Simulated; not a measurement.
# O on InAs (100), part 2 of 3

This session takes InAs and sets out to compare the adsorption sites of O.

DFT PBEsol, scalar-relativistic, plane waves, PAW. Earlier steps stand in the parts before.

## Step 3: Start: O, bridge (In-In)

The COD entry's cell or inner coordinates are ideal or old and differ from later refinements, so a difference from it is no clean test against experiment.

Input file input.yaml:

```yaml
crystal:
  lattice:
    - [4.3044884345, 0.0, 0.0]
    - [0.0, 4.3044884345, 0.0]
    - [0.0, 0.0, 26.609332404]
  atoms:
    - { symbol: As, position: [0.0, 0.5, 0.3194368002] }
    - { symbol: In, position: [0.5, 0.5, 0.3766297601] }
    - { symbol: As, position: [0.5, 0.0, 0.43382272] }
    - { symbol: In, position: [0.0, 0.0, 0.4894380323] }
    - { symbol: As, position: [0.0, 0.5, 0.5482065611] }
    - { symbol: In, position: [0.5, 0.5, 0.6074784772] }
    - { symbol: O, position: [0.5, 1.0, 0.5714009091] }
basis:
  ecutwfc: 420
kpoints:
  mp_grid: { grid: [7, 7, 1] }
hamiltonian:
  xc: pbesol
scf:
  occupations: { method: gaussian, width: 0.1 }
output:
  forces: true
  eigenvalues: true
relax:
  adjacent_minimum: "off"
  f_tol: 0.03
  max_steps: 70
  constraints: [{ sites: [0, 1, 2] }]
efield:
  axis: 3
  dipole_correction: true
  ramp_width: 0.04
```

The run is started by

```bash
dft run input.yaml --threads 2 --pin off --max-ram 5120MiB --backend cpu --events-out ev --progress --plain --runs-dir out
```

The program printed:

```text
Warning: RAYON_NUM_THREADS=2 ignored (pool sized by the plan → 2); use --threads N
Engine: dft, x86_64-unknown-linux-gnu
Pseudopotentials: kind: paw
Pseudopotential: As, paw, valence charge 15, recommended cutoff 420 eV (normal), As.paw
Pseudopotential: In, paw, valence charge 13, recommended cutoff 420 eV (normal), In.paw
Pseudopotential: O, paw, valence charge 6, recommended cutoff 420 eV (normal), O.paw
Functional definition: PBEsol
  exchange = pbesol_x
  correlation = pbesol_c
Crystal: 7 atoms, lattice volume = 493.034 Å³
Basis set: ecut = 420 eV, 9593 PW (Γ), exchange–correlation on 60×60×360 points (8 copies of the dense FFT grid, shifted against one another)
Bands: 54, of which v1, the nominal top of the filled ones, is band 45 counted from 1 (44 counted from 0)
Symmetry: 4 space group operations
Space group: Pmm2 (ITA 25), of the structure as read, at distance tolerance 7.9e-5 Å
k-points: 16 of 49
Non-local potential: As, projectors of the file, l = 0: 2, l = 1: 2, l = 2: 3, l = 3: 1
Non-local potential: In, projectors of the file, l = 0: 2, l = 1: 2, l = 2: 2, l = 3: 2
Non-local potential: O, projectors of the file, l = 0: 2, l = 1: 2, l = 2: 1
PAW form: soft (Blöchl's): semilocal exchange-correlation on the pseudo side does not see the compensation charge
PAW frozen core: As, regenerated for the run's functional, and the local potential with it (the file was generated under x = pbe(κ = 0.804, μ = 0.2195149727645171), c = pbe(β = 0.06672455060314922))
PAW frozen core: In, regenerated for the run's functional, and the local potential with it (the file was generated under x = pbe(κ = 0.804, μ = 0.2195149727645171), c = pbe(β = 0.06672455060314922))
PAW frozen core: O, regenerated for the run's functional, and the local potential with it (the file was generated under x = pbe(κ = 0.804, μ = 0.2195149727645171), c = pbe(β = 0.06672455060314922))
PAW one-centre angular grid: As, 590 points (default); XC on 64 Gauss nodes
PAW one-centre angular grid: In, 590 points (default); XC on 64 Gauss nodes
PAW one-centre angular grid: O, 110 points (default); XC on 64 Gauss nodes
Initial density: superposition of atomic densities (neutral atoms: chi_scale 0, normalization atom), corrected by the library's trained network
Initial wavefunctions: pseudopotential atomic-orbital guess
Functional: x = pbesol(κ = 0.804, μ = 0.12345679012345678), c = pbesol(β = 0.046)
SCF iter   1: F=—  HF=-31571.603568 eV  |F-HF|=—  |Δ(HF+E_count)|=         —  Δρ=8.35e-3  dr2=2.59e0  ethr=1.77e-3  p=0.183 e·Å  D=6.73e-2 V/Å  ΔV_dip=-1.79 eV  dr2_dipole=9.78e-1  V_vac-E_F(+/−)=3.93/5.72 eV  ⟨swp⟩=7.3  Hψ=3700  notcnv=0  defer=5
efield: sawtooth ramp at fractional position 0.9435 (placed from the atoms, in the widest stretch of the axis that holds none; the zero of the levels goes with the place), width 0.0400; the density the first Hamiltonian is built on has a dipole p = 0.183 e·Å; the dipole correction subtracts the counter field D = 6.73e-2 V/Å, which shifts the + side's vacuum level by -1.79 eV against the − side's; the planar-averaged density in the ramp window peaks in size at 3.9e-6 e/Å³
preconditioner: auto → LDOS  [metal: Δε(μ)=0.024 eV  Ē_g=12.590 eV  σ=0.100 eV  W_gap=0.13  n_scr=68 (ndim 8)  ℏωp=13.0 eV  f_vac=0.605  D(μ)=6.89/eV (n_scr^D=32)  β→1.0]
SCF iter   2: F=—  HF=-31571.532778 eV  |F-HF|=—  |Δ(HF+E_count)|=   7.08e-2  Δρ=2.17e-3  dr2=9.38e-2  ethr=1.77e-3  p=0.204 e·Å  D=7.48e-2 V/Å  ΔV_dip=-1.99 eV  dr2_dipole=3.38e-2  V_vac-E_F(+/−)=3.75/5.74 eV  ⟨swp⟩=2.0  Hψ=1098  notcnv=0  defer=43
SCF iter   3: F=—  HF=-31571.532618 eV  |F-HF|=—  |Δ(HF+E_count)|=   1.60e-4  Δρ=9.73e-4  dr2=1.26e-2  ethr=1.04e-4  p=0.201 e·Å  D=7.38e-2 V/Å  ΔV_dip=-1.96 eV  dr2_dipole=2.67e-3  V_vac-E_F(+/−)=3.75/5.71 eV  ⟨swp⟩=1.9  Hψ=848  notcnv=0  defer=44
SCF iter   4: F=—  HF=-31571.532359 eV  |F-HF|=—  |Δ(HF+E_count)|=   2.59e-4  Δρ=3.98e-4  dr2=1.46e-3  ethr=1.40e-5  p=0.203 e·Å  D=7.46e-2 V/Å  ΔV_dip=-1.99 eV  dr2_dipole=3.19e-6  V_vac-E_F(+/−)=3.72/5.71 eV  ⟨swp⟩=1.0  Hψ=858  notcnv=0  defer=44
SCF iter   5: F=—  HF=-31571.532331 eV  |F-HF|=—  |Δ(HF+E_count)|=   2.88e-5  Δρ=1.16e-4  dr2=4.85e-4  ethr=1.63e-6  p=0.204 e·Å  D=7.49e-2 V/Å  ΔV_dip=-1.99 eV  dr2_dipole=1.52e-4  V_vac-E_F(+/−)=3.71/5.70 eV  ⟨swp⟩=2.1  Hψ=1423  notcnv=0  defer=44
SCF iter   6: F=—  HF=-31571.532316 eV  |F-HF|=—  |Δ(HF+E_count)|=   1.47e-5  Δρ=5.73e-5  dr2=3.82e-5  ethr=5.38e-7  p=0.204 e·Å  D=7.50e-2 V/Å  ΔV_dip=-2.00 eV  dr2_dipole=2.87e-6  V_vac-E_F(+/−)=3.70/5.70 eV  ⟨swp⟩=1.0  Hψ=823  notcnv=0  defer=44
SCF iter   7: F=-31571.532312 eV  HF=-31571.532316 eV  |F-HF|=3.51e-6  |Δ(HF+E_count)|=   1.44e-7  Δρ=2.37e-5  dr2=5.20e-6  ethr=2.50e-8  p=0.204 e·Å  D=7.50e-2 V/Å  ΔV_dip=-2.00 eV  dr2_dipole=9.78e-9  V_vac-E_F(+/−)=3.70/5.70 eV  ⟨swp⟩=13.2  Hψ=3766  notcnv=0
SCF 1 converged in 7 iterations: F = -31571.532312 eV  dr2 = 5.20e-6
relax step   1: F+E_penalty+E_count = -31571.53231236 eV  Δ(F+E_penalty+E_count) = +0.000e0 eV  max|allowed force component| = 1.526e0 eV/Å  Δτ_max = 0.0000 Å  (7 SCF iters, dr2 threshold 2.25e-5 eV, accepted)
Initial density: handed on by an earlier stage of this run
Initial wavefunctions: those handed on with the density
iter 1 solved again at ethr=2.79e-3 eV; its pass at ethr=3.10e-3 eV (dr2=2.51e0 eV) is discarded
SCF iter   1: F=—  HF=-31572.228830 eV  |F-HF|=—  |Δ(HF+E_count)|=         —  Δρ=1.16e-2  dr2=2.52e0  ethr=2.79e-3  p=0.204 e·Å  D=7.50e-2 V/Å  ΔV_dip=-2.00 eV  dr2_dipole=4.23e-1  V_vac-E_F(+/−)=3.82/5.82 eV  ⟨swp⟩=1.0  Hψ=3549  notcnv=0  defer=17
efield: sawtooth ramp at fractional position 0.9435 (handed on by an earlier solve), width 0.0400; the density the first Hamiltonian is built on has a dipole p = 0.204 e·Å; the dipole correction subtracts the counter field D = 7.50e-2 V/Å, which shifts the + side's vacuum level by -2.00 eV against the − side's; the planar-averaged density in the ramp window peaks in size at 6.8e-7 e/Å³
preconditioner: auto → LDOS  [metal: Δε(μ)=0.092 eV  Ē_g=12.766 eV  σ=0.100 eV  W_gap=0.48  n_scr=68 (ndim 8)  ℏωp=13.0 eV  f_vac=0.613  D(μ)=2.89/eV (n_scr^D=8)  β→1.0]
SCF iter   2: F=—  HF=-31572.833041 eV  |F-HF|=—  |Δ(HF+E_count)|=   6.04e-1  Δρ=2.68e-2  dr2=1.12e1  ethr=2.79e-3  p=0.351 e·Å  D=1.29e-1 V/Å  ΔV_dip=-3.42 eV  dr2_dipole=3.62e-1  V_vac-E_F(+/−)=2.06/5.48 eV  ⟨swp⟩=4.0  Hψ=2469  notcnv=0  defer=41  recentre
SCF iter   3: F=—  HF=-31572.089700 eV  |F-HF|=—  |Δ(HF+E_count)|=   7.43e-1  Δρ=4.83e-3  dr2=5.94e-1  ethr=2.79e-3  p=0.229 e·Å  D=8.40e-2 V/Å  ΔV_dip=-2.24 eV  dr2_dipole=1.41e-1  V_vac-E_F(+/−)=3.54/5.78 eV  ⟨swp⟩=3.8  Hψ=2448  notcnv=0  defer=37
SCF iter   4: F=—  HF=-31572.070217 eV  |F-HF|=—  |Δ(HF+E_count)|=   1.95e-2  Δρ=1.90e-3  dr2=2.33e-1  ethr=6.60e-4  p=0.219 e·Å  D=8.05e-2 V/Å  ΔV_dip=-2.14 eV  dr2_dipole=9.71e-2  V_vac-E_F(+/−)=3.53/5.68 eV  ⟨swp⟩=2.0  Hψ=890  notcnv=0  defer=41
SCF iter   5: F=—  HF=-31572.066038 eV  |F-HF|=—  |Δ(HF+E_count)|=   4.18e-3  Δρ=1.19e-3  dr2=6.94e-2  ethr=2.59e-4  p=0.230 e·Å  D=8.42e-2 V/Å  ΔV_dip=-2.24 eV  dr2_dipole=2.41e-2  V_vac-E_F(+/−)=3.45/5.69 eV  ⟨swp⟩=1.1  Hψ=823  notcnv=0  defer=41
SCF iter   6: F=—  HF=-31572.065057 eV  |F-HF|=—  |Δ(HF+E_count)|=   9.81e-4  Δρ=4.83e-4  dr2=5.24e-3  ethr=7.71e-5  p=0.234 e·Å  D=8.61e-2 V/Å  ΔV_dip=-2.29 eV  dr2_dipole=1.05e-3  V_vac-E_F(+/−)=3.42/5.71 eV  ⟨swp⟩=1.0  Hψ=864  notcnv=0  defer=42
SCF iter   7: F=—  HF=-31572.064954 eV  |F-HF|=—  |Δ(HF+E_count)|=   1.03e-4  Δρ=2.01e-4  dr2=3.96e-4  ethr=5.82e-6  p=0.234 e·Å  D=8.57e-2 V/Å  ΔV_dip=-2.28 eV  dr2_dipole=2.64e-6  V_vac-E_F(+/−)=3.43/5.71 eV  ⟨swp⟩=1.0  Hψ=822  notcnv=0  defer=42
SCF iter   8: F=-31572.064894 eV  HF=-31572.064956 eV  |F-HF|=6.21e-5  |Δ(HF+E_count)|=   1.79e-6  Δρ=7.16e-5  dr2=7.23e-5  ethr=1.11e-7  p=0.230 e·Å  D=8.44e-2 V/Å  ΔV_dip=-2.25 eV  dr2_dipole=6.97e-6  V_vac-E_F(+/−)=3.47/5.71 eV  ⟨swp⟩=12.4  Hψ=4101  notcnv=0
SCF 2 converged in 8 iterations: F = -31572.064894 eV  dr2 = 7.23e-5
relax step   2: F+E_penalty+E_count = -31572.06489370 eV  Δ(F+E_penalty+E_count) = -5.326e-1 eV  max|allowed force component| = 1.592e0 eV/Å  Δτ_max = 0.1990 Å  (8 SCF iters, dr2 threshold 1.00e-4 eV, accepted)
iter 1 solved again at ethr=1.43e-3 eV; its pass at ethr=3.10e-3 eV (dr2=1.29e0 eV) is discarded
SCF iter   1: F=—  HF=-31572.584692 eV  |F-HF|=—  |Δ(HF+E_count)|=         —  Δρ=8.57e-3  dr2=1.34e0  ethr=1.43e-3  p=0.230 e·Å  D=8.44e-2 V/Å  ΔV_dip=-2.25 eV  dr2_dipole=4.37e-1  V_vac-E_F(+/−)=3.57/5.82 eV  ⟨swp⟩=1.0  Hψ=3246  notcnv=0  defer=36
efield: sawtooth ramp at fractional position 0.9435 (handed on by an earlier solve), width 0.0400; the density the first Hamiltonian is built on has a dipole p = 0.230 e·Å; the dipole correction subtracts the counter field D = 8.44e-2 V/Å, which shifts the + side's vacuum level by -2.25 eV against the − side's; the planar-averaged density in the ramp window peaks in size at 1.1e-6 e/Å³
preconditioner: auto → LDOS  [insulator: Δε(μ)=0.104 eV  Ē_g=12.805 eV  σ=0.100 eV  W_gap=0.53  n_scr=68 (ndim 8)  ℏωp=13.0 eV  f_vac=0.617  D(μ)=3.10/eV (n_scr^D=8)  ε∞_Penn≈2.0  β→1.0]
SCF iter   2: F=—  HF=-31572.644935 eV  |F-HF|=—  |Δ(HF+E_count)|=   6.02e-2  Δρ=1.61e-2  dr2=5.65e0  ethr=1.43e-3  p=0.136 e·Å  D=5.00e-2 V/Å  ΔV_dip=-1.33 eV  dr2_dipole=1.71e0  V_vac-E_F(+/−)=4.21/5.54 eV  ⟨swp⟩=2.6  Hψ=1360  notcnv=0  defer=34  recentre
SCF iter   3: F=—  HF=-31572.507196 eV  |F-HF|=—  |Δ(HF+E_count)|=   1.38e-1  Δρ=3.84e-3  dr2=3.85e-1  ethr=1.43e-3  p=0.199 e·Å  D=7.30e-2 V/Å  ΔV_dip=-1.94 eV  dr2_dipole=1.37e-1  V_vac-E_F(+/−)=3.85/5.79 eV  ⟨swp⟩=2.1  Hψ=1171  notcnv=0  defer=44
SCF iter   4: F=—  HF=-31572.490772 eV  |F-HF|=—  |Δ(HF+E_count)|=   1.64e-2  Δρ=6.87e-4  dr2=7.00e-3  ethr=4.27e-4  p=0.167 e·Å  D=6.12e-2 V/Å  ΔV_dip=-1.63 eV  dr2_dipole=2.59e-3  V_vac-E_F(+/−)=4.10/5.73 eV  ⟨swp⟩=1.5  Hψ=847  notcnv=0  defer=52
SCF iter   5: F=—  HF=-31572.490210 eV  |F-HF|=—  |Δ(HF+E_count)|=   5.63e-4  Δρ=3.45e-4  dr2=3.07e-3  ethr=7.78e-6  p=0.175 e·Å  D=6.41e-2 V/Å  ΔV_dip=-1.71 eV  dr2_dipole=5.63e-4  V_vac-E_F(+/−)=4.03/5.73 eV  ⟨swp⟩=2.0  Hψ=1334  notcnv=0  defer=52
SCF iter   6: F=—  HF=-31572.490104 eV  |F-HF|=—  |Δ(HF+E_count)|=   1.06e-4  Δρ=1.19e-4  dr2=8.68e-4  ethr=3.41e-6  p=0.172 e·Å  D=6.32e-2 V/Å  ΔV_dip=-1.68 eV  dr2_dipole=3.39e-4  V_vac-E_F(+/−)=4.05/5.74 eV  ⟨swp⟩=1.5  Hψ=827  notcnv=0  defer=52
SCF iter   7: F=-31572.490062 eV  HF=-31572.490097 eV  |F-HF|=3.46e-5  |Δ(HF+E_count)|=   7.00e-6  Δρ=3.94e-5  dr2=3.28e-5  ethr=1.11e-7  p=0.173 e·Å  D=6.35e-2 V/Å  ΔV_dip=-1.69 eV  dr2_dipole=9.49e-6  V_vac-E_F(+/−)=4.05/5.74 eV  ⟨swp⟩=11.6  Hψ=3742  notcnv=0
SCF 3 converged in 7 iterations: F = -31572.490062 eV  dr2 = 3.28e-5
relax step   3: F+E_penalty+E_count = -31572.49006234 eV  Δ(F+E_penalty+E_count) = -4.252e-1 eV  max|allowed force component| = 1.195e0 eV/Å  Δτ_max = 0.1944 Å  (7 SCF iters, dr2 threshold 1.00e-4 eV, accepted)
[... 11 lines left out ...]
relax step   4: F+E_penalty+E_count = -31572.72120831 eV  Δ(F+E_penalty+E_count) = -2.311e-1 eV  max|allowed force component| = 6.804e-1 eV/Å  Δτ_max = 0.1949 Å  (6 SCF iters, dr2 threshold 1.00e-4 eV, accepted)
[... 9 lines left out ...]
relax step   5: F+E_penalty+E_count = -31572.82994176 eV  Δ(F+E_penalty+E_count) = -1.087e-1 eV  max|allowed force component| = 3.350e-1 eV/Å  Δτ_max = 0.1948 Å  (5 SCF iters, dr2 threshold 1.00e-4 eV, accepted)
[... 10 lines left out ...]
relax step   6: F+E_penalty+E_count = -31572.88054636 eV  Δ(F+E_penalty+E_count) = -5.060e-2 eV  max|allowed force component| = 1.309e-1 eV/Å  Δτ_max = 0.1949 Å  (6 SCF iters, dr2 threshold 2.72e-5 eV, accepted)
[... 15 lines left out ...]
relax step   7: F+E_penalty+E_count = -31572.89790586 eV  Δ(F+E_penalty+E_count) = -1.736e-2 eV  max|allowed force component| = 1.767e-2 eV/Å  Δτ_max = 0.1897 Å  (9 SCF iters, dr2 threshold 2.61e-6 eV, accepted)
iter 1 solved again at ethr=3.40e-12 eV; its pass at ethr=3.10e-3 eV (dr2=3.06e-9 eV) is discarded
SCF iter   1: F=—  HF=-31572.897908 eV  |F-HF|=—  |Δ(HF+E_count)|=         —  Δρ=8.00e-7  dr2=3.16e-9  ethr=3.40e-12  p=0.018 e·Å  D=6.52e-3 V/Å  ΔV_dip=-0.17 eV  dr2_dipole=5.08e-10  V_vac-E_F(+/−)=5.56/5.73 eV  ⟨swp⟩=2.0  Hψ=2593  notcnv=0
efield: sawtooth ramp at fractional position 0.9435 (handed on by an earlier solve), width 0.0400; the density the first Hamiltonian is built on has a dipole p = 0.018 e·Å; the dipole correction subtracts the counter field D = 6.52e-3 V/Å, which shifts the + side's vacuum level by -0.17 eV against the − side's; the planar-averaged density in the ramp window peaks in size at 5.1e-7 e/Å³
preconditioner: auto → LDOS  [metal: Δε(μ)=0.024 eV  Ē_g=12.880 eV  σ=0.100 eV  W_gap=0.13  n_scr=68 (ndim 8)  ℏωp=13.0 eV  f_vac=0.605  D(μ)=5.33/eV (n_scr^D=10)  β→1.0]
SCF iter   2: F=-31572.897906 eV  HF=-31572.897906 eV  |F-HF|=2.91e-11  |Δ(HF+E_count)|=   1.76e-6  Δρ=6.36e-7  dr2=2.22e-9  ethr=3.40e-12  p=0.018 e·Å  D=6.52e-3 V/Å  ΔV_dip=-0.17 eV  dr2_dipole=6.69e-10  V_vac-E_F(+/−)=5.56/5.73 eV  ⟨swp⟩=5.1  Hψ=3017  notcnv=0
SCF 8 converged in 2 iterations: F = -31572.897906 eV  dr2 = 2.22e-9
relax step   8: F+E_penalty+E_count = -31572.89790587 eV  Δ(F+E_penalty+E_count) = -2.176e-9 eV  max|allowed force component| = 1.767e-2 eV/Å  Δτ_max = 0.0000 Å  (2 SCF iters, accepted)
SCF converged after 2 iterations
Free energy (F): -31572.897906 eV
Harris-Foulkes:  -31572.897906 eV  (|F-HF|=2.91e-11)
Internal energy: -31572.871238 eV  (E = F + TS)
E sigma→0 (E₀):  -31572.884572 eV
Entropy (-TS):   -0.026668 eV (-3.810 meV/atom)
Fermi energy:    -1.221489 eV
Dipole field:    D = 0.006545 V/Å  (p = 0.017834 e·Å, saw-weighted, corrected)
Work function:   Φ+ = 5.5595 eV   Φ− = 5.7337 eV
Levels:          The Fermi level and band energies are counted from a zero that moves with the ramp; work functions are not
--- Per-component energies (eV) ---
  E_band       = -1696.335089
  E_kinetic    = 1205.553680
  E_local      = -83842.096170  (includes V_loc(G=0)·N_el)
  E_nonlocal   = -850.747846
  E_hartree    = 41332.715858
  E_xc         = -943.034627
  E_vxc        = -622.508178  (∫ρ·V_xc dr)
  E_paw        = -17783.969463  (= ΣΔE_a)
  E_vpaw       = -251.875466  (= ΣTr[D̂ρ^β])
  E_aug_tail   = 0.002424  (compensation charges beyond the density's cutoff)
  E_efield     = 0.000058  (sawtooth field / dipole correction)
  E_vefield    = -0.097800  (∫n·V_field dr)
  E_ewald      = 29305.062566
  E_core_change = 3.642281  (= ΣΔE_core)
  E_smearing   = -0.026668  (= −TS)
  E_closure    = 0.000000  (closes the sum)
  Σ components = -31572.897906   (vs F -31572.897906, Δ=0.00e0)
--- Forces (eV/Å), atoms counted from 1 ---
  atom   1  As     0.00000000     0.00000000     0.21388982
  atom   2  In     0.00000000     0.00000000    -0.29149219
  atom   3  As     0.00000000     0.00000000     0.08151266
  atom   4  In     0.00000000     0.00000000    -0.00686849
  atom   5  As     0.00000000     0.00000000    -0.01767063
  atom   6  In     0.00000000     0.00000000     0.01595703
  atom   7  O      0.00000000     0.00000000     0.00467079
  max |Σ_I F_I| component: 1.01e-6 eV/Å
--- Band table (eV; the first three rows and the last of 16) ---
  k-point 0: bands = ["-36.0752", "-36.0487", "-36.0483", "-36.0477", "-36.0365", "-36.0320", "-36.0256", "-36.0175", "-35.9255", "-35.9197", "-35.8752", "-35.8733", "-35.8652", "-35.8602", "-35.8600", "-17.5295", "-15.2112", "-15.0493", "-15.0439", "-15.0039", "-14.9728", "-14.9396", "-14.9113", "-14.8680", "-14.8494", "-14.8243", "-14.8151", "-14.7734", "-14.5890", "-14.5304", "-13.9657", "-12.2811", "-11.3194", "-10.6024", "-5.6756", "-4.2680", "-3.9239", "-2.9872", "-2.6883", "-2.3611", "-2.2324", "-1.9309", "-1.5639", "-1.4019", "-0.7108", "-0.2893", "-0.0736", "1.2549", "1.3436", "1.5356", "2.4329", "2.8001", "4.0270", "4.1558"]
  k-point 1: bands = ["-36.0751", "-36.0487", "-36.0483", "-36.0477", "-36.0365", "-36.0320", "-36.0256", "-36.0175", "-35.9255", "-35.9197", "-35.8752", "-35.8733", "-35.8652", "-35.8602", "-35.8600", "-17.4298", "-15.2046", "-15.0700", "-15.0429", "-14.9950", "-14.9674", "-14.9440", "-14.9183", "-14.8674", "-14.8486", "-14.8228", "-14.8143", "-14.7758", "-14.5980", "-14.5357", "-14.0709", "-12.1723", "-11.2755", "-10.6113", "-5.9097", "-4.7577", "-3.7994", "-3.0456", "-2.8642", "-2.6034", "-2.2711", "-1.9691", "-1.3848", "-1.0798", "-0.8836", "-0.7819", "0.3444", "1.3226", "1.5170", "2.2200", "2.7185", "3.1135", "4.0227", "4.2248"]
  k-point 2: bands = ["-36.0750", "-36.0486", "-36.0483", "-36.0478", "-36.0365", "-36.0320", "-36.0254", "-36.0175", "-35.9255", "-35.9197", "-35.8752", "-35.8732", "-35.8654", "-35.8603", "-35.8598", "-17.1705", "-15.1912", "-15.1107", "-15.0406", "-14.9888", "-14.9532", "-14.9521", "-14.9263", "-14.8666", "-14.8468", "-14.8190", "-14.8132", "-14.7812", "-14.6298", "-14.5477", "-14.3490", "-11.8634", "-11.1658", "-10.6769", "-6.2360", "-5.5191", "-4.5437", "-3.4906", "-2.5196", "-2.3838", "-2.0339", "-1.8020", "-1.3730", "-1.3307", "-1.0209", "-1.0148", "0.9185", "1.2757", "1.6198", "2.4806", "3.7464", "4.0668", "4.1800", "4.5452"]
  k-point 15: bands = ["-36.0747", "-36.0485", "-36.0484", "-36.0479", "-36.0366", "-36.0321", "-36.0250", "-36.0176", "-35.9257", "-35.9194", "-35.8754", "-35.8727", "-35.8655", "-35.8604", "-35.8597", "-16.8915", "-15.2057", "-15.2017", "-15.0124", "-14.9745", "-14.9601", "-14.9484", "-14.9372", "-14.8846", "-14.8517", "-14.8029", "-14.7888", "-14.7650", "-14.7211", "-14.5728", "-14.5359", "-10.8075", "-10.6538", "-10.2676", "-6.6289", "-6.4553", "-6.2599", "-3.6082", "-3.5787", "-3.0611", "-2.9767", "-2.4314", "-1.9292", "-1.7730", "-1.7358", "-1.5726", "1.9989", "2.1185", "2.1791", "2.6141", "2.7922", "4.1237", "4.2852", "5.2488"]
--- Relaxed structure (8 steps of the walk, 8 accepted, 0 SCFs on fresh bases) ---
  F+E_penalty+E_count = -31572.89790587 eV   max|allowed force component| = 1.767e-2 eV/Å
  atoms:
    - { symbol: As, position: [0.0, 0.5, 0.3194368002] }
    - { symbol: In, position: [0.5, 0.5, 0.37662976010000004] }
    - { symbol: As, position: [0.5, 0.0, 0.43382272] }
    - { symbol: In, position: [0.0, 0.0, 0.491269304070349] }
    - { symbol: As, position: [0.0, 0.5, 0.5452783206993321] }
    - { symbol: In, position: [0.5, 0.5, 0.6028858963702307] }
    - { symbol: O, position: [0.5, 1.0, 0.6125199514303967] }
```

It took 3.2 min on 2 threads of Intel Xeon Platinum 8488C (Sapphire Rapids), shared host; peak memory 0.89 GiB.

Relaxation path:

```csv
step,E - E(step 1) (eV/cell),largest force component (eV/Å)
1,0.0000,1.5258
2,-0.5326,1.5923
3,-0.9578,1.1949
4,-1.1889,0.6804
5,-1.2976,0.3350
6,-1.3482,0.1309
7,-1.3656,0.0177
8,-1.3656,0.0177
```

Step 1 is the start.

Read from this run: work function 5.56 eV (top face), 5.73 eV (bottom face); dipole along +c 0.018 e·Å per cell.

(Part 2 of 3 ends here.)
